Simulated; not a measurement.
Debugging cell relaxations under several functionals of HgTe, space group Cmcm (the Python package of the program (0.2.0)).

Script `hgte.py`:
```python
import warnings

import dft as az
import numpy as np

MESH = (4, 4, 4)
OCCUPATIONS = "fixed"
EXTRA_BANDS = 4

def edges_and_angles(cell):
    cell = np.asarray(cell)
    a, b, c = np.linalg.norm(cell, axis=1)
    cosines = cell[1] @ cell[2] / (b * c), cell[0] @ cell[2] / (a * c), cell[0] @ cell[1] / (a * b)
    return (a, b, c, *np.degrees(np.arccos(cosines)))

warnings.simplefilter("ignore", az.DeckWarning)

cell = (
    az.Lattice.of((2.99252, -3.46693, 0.0), (2.99252, 3.46693, 0.0), (0.0, 0.0, 5.79816))
    .atom("Hg", (0.34305, 0.65695, 0.75))
    .atom("Hg", (0.65695, 0.34305, 0.25))
    .atom("Te", (0.78481, 0.21519, 0.75))
    .atom("Te", (0.21519, 0.78481, 0.25))
)

calc = cell.calculation()
calc = calc.basis(31 * az.Ry, density_ratio=4).kpoints(mesh=MESH, shift=0.5)
calc = calc.occupations(OCCUPATIONS)
calc = calc.scf(extra_bands=EXTRA_BANDS).relax(cell=True, max_displacement=0.05)

levels = [("pbesol", "d3bj"), ("blyp", "d3bj"), ("lda", "none")]
print("level            a       b       c    alpha   beta  gamma  V/atom  steps")
for name, dispersion in levels:
    seen = []
    run = calc.functional(name, dispersion=dispersion).session().plan()
    out = run.execute(on_event=lambda e: seen.append(e) if e["event"] == "relax_step" else None)
    cell = out.lattice.cell_ang
    label = name if dispersion == "none" else f"{name}+{dispersion}"
    print("{:13s} {:7.4f} {:7.4f} {:7.4f} {:6.2f} {:6.2f} {:6.2f}".format(label, *edges_and_angles(cell)), f"{abs(np.linalg.det(cell)) / len(out.lattice.sites):7.3f} {len(seen):5d}")
```

```console
$ python hgte.py
level            a       b       c    alpha   beta  gamma  V/atom  steps
RunWarning: iter 1: σ=0 fill of 36 bands saw a band overlap (occupied 10.3401 eV > unoccupied 9.6183 eV) — on an unconverged iterate often a transient of an unconverged empty band; one that stands at the close is told there (band_overlap_at_count); if the run fails to converge, the spectrum is likely genuinely metallic at σ=0 — use a smearing of finite width or the tetrahedron method (which not every kind of run takes: see the entry of scf.occupations.method in the input reference), with at [...]
RunWarning: the bands overlap at the fill by count (36 filled at each k-point of a channel): the highest filled level, 13.039297 eV at k-index 3, stands 0.1785 eV over the lowest empty one, 12.860767 eV at k-index 10, so that a fill of the lowest levels lies lower and no gap is reported. A metal, or a carrier in a host's bands, wants a smearing of finite width or the tetrahedron method (`scf.occupations.method`). A defect's level that its images broaden is meant whole, and this fill is then the [...]
pbesol+d3bj    4.4989  4.4989  5.1019  90.00  90.00  95.05  25.715    14
blyp+d3bj      4.6132  4.6132  5.2968  90.00  90.00  95.46  28.054    11
lda            4.5582  4.5582  5.0671  90.00  90.00  95.11  26.215    14
```
(Warnings from the package without file and line, shortened, repeats left out.)

The script ran to its end, but the result can't be trusted. Why?

The fault: fixed occupations, though the bands overlap at this level of theory. Mended:

```diff
--- before
+++ after
@@ -6,3 +6,4 @@
 MESH = (4, 4, 4)
-OCCUPATIONS = "fixed"
+OCCUPATIONS = "fermi_dirac"
+WIDTH_EV = 0.1
 EXTRA_BANDS = 4
@@ -27,3 +28,3 @@
 calc = calc.basis(31 * az.Ry, density_ratio=4).kpoints(mesh=MESH, shift=0.5)
-calc = calc.occupations(OCCUPATIONS)
+calc = calc.occupations(OCCUPATIONS, width=WIDTH_EV)
 calc = calc.scf(extra_bands=EXTRA_BANDS).relax(cell=True, max_displacement=0.05)
```

After the fix:

```console
$ python hgte.py
level            a       b       c    alpha   beta  gamma  V/atom  steps
pbesol+d3bj    4.1637  4.1637  5.9798  90.00  90.00  89.99  25.916    18
blyp+d3bj      4.2856  4.2856  6.1122  90.00  90.00  90.03  28.065    16
lda            4.1812  4.1812  6.0001  90.00  90.00  90.04  26.224    16
```

What to keep in mind:
- The settings weren't tested for convergence.
- BLYP and dispersion corrections can be off by several per cent in the lattices of metals, and by several GPa in the pressure at a fixed cell.
- The mesh is modest for a metal, so energies can be off by several to tens of meV an atom and pressures by half a GPa or more; differences at equal mesh fare better.
- The cell relaxed to the group I4/mmm; tensors and edges are in the axes of the typed cell.
- Spin-orbit coupling, which matters for elements this heavy, is left out.
- This cell is a computed structure, which may not be the phase found in nature.
- Finished in 2.4 min on 1 thread of Arm Neoverse V1 (shared host), peak memory 0.48 GiB.
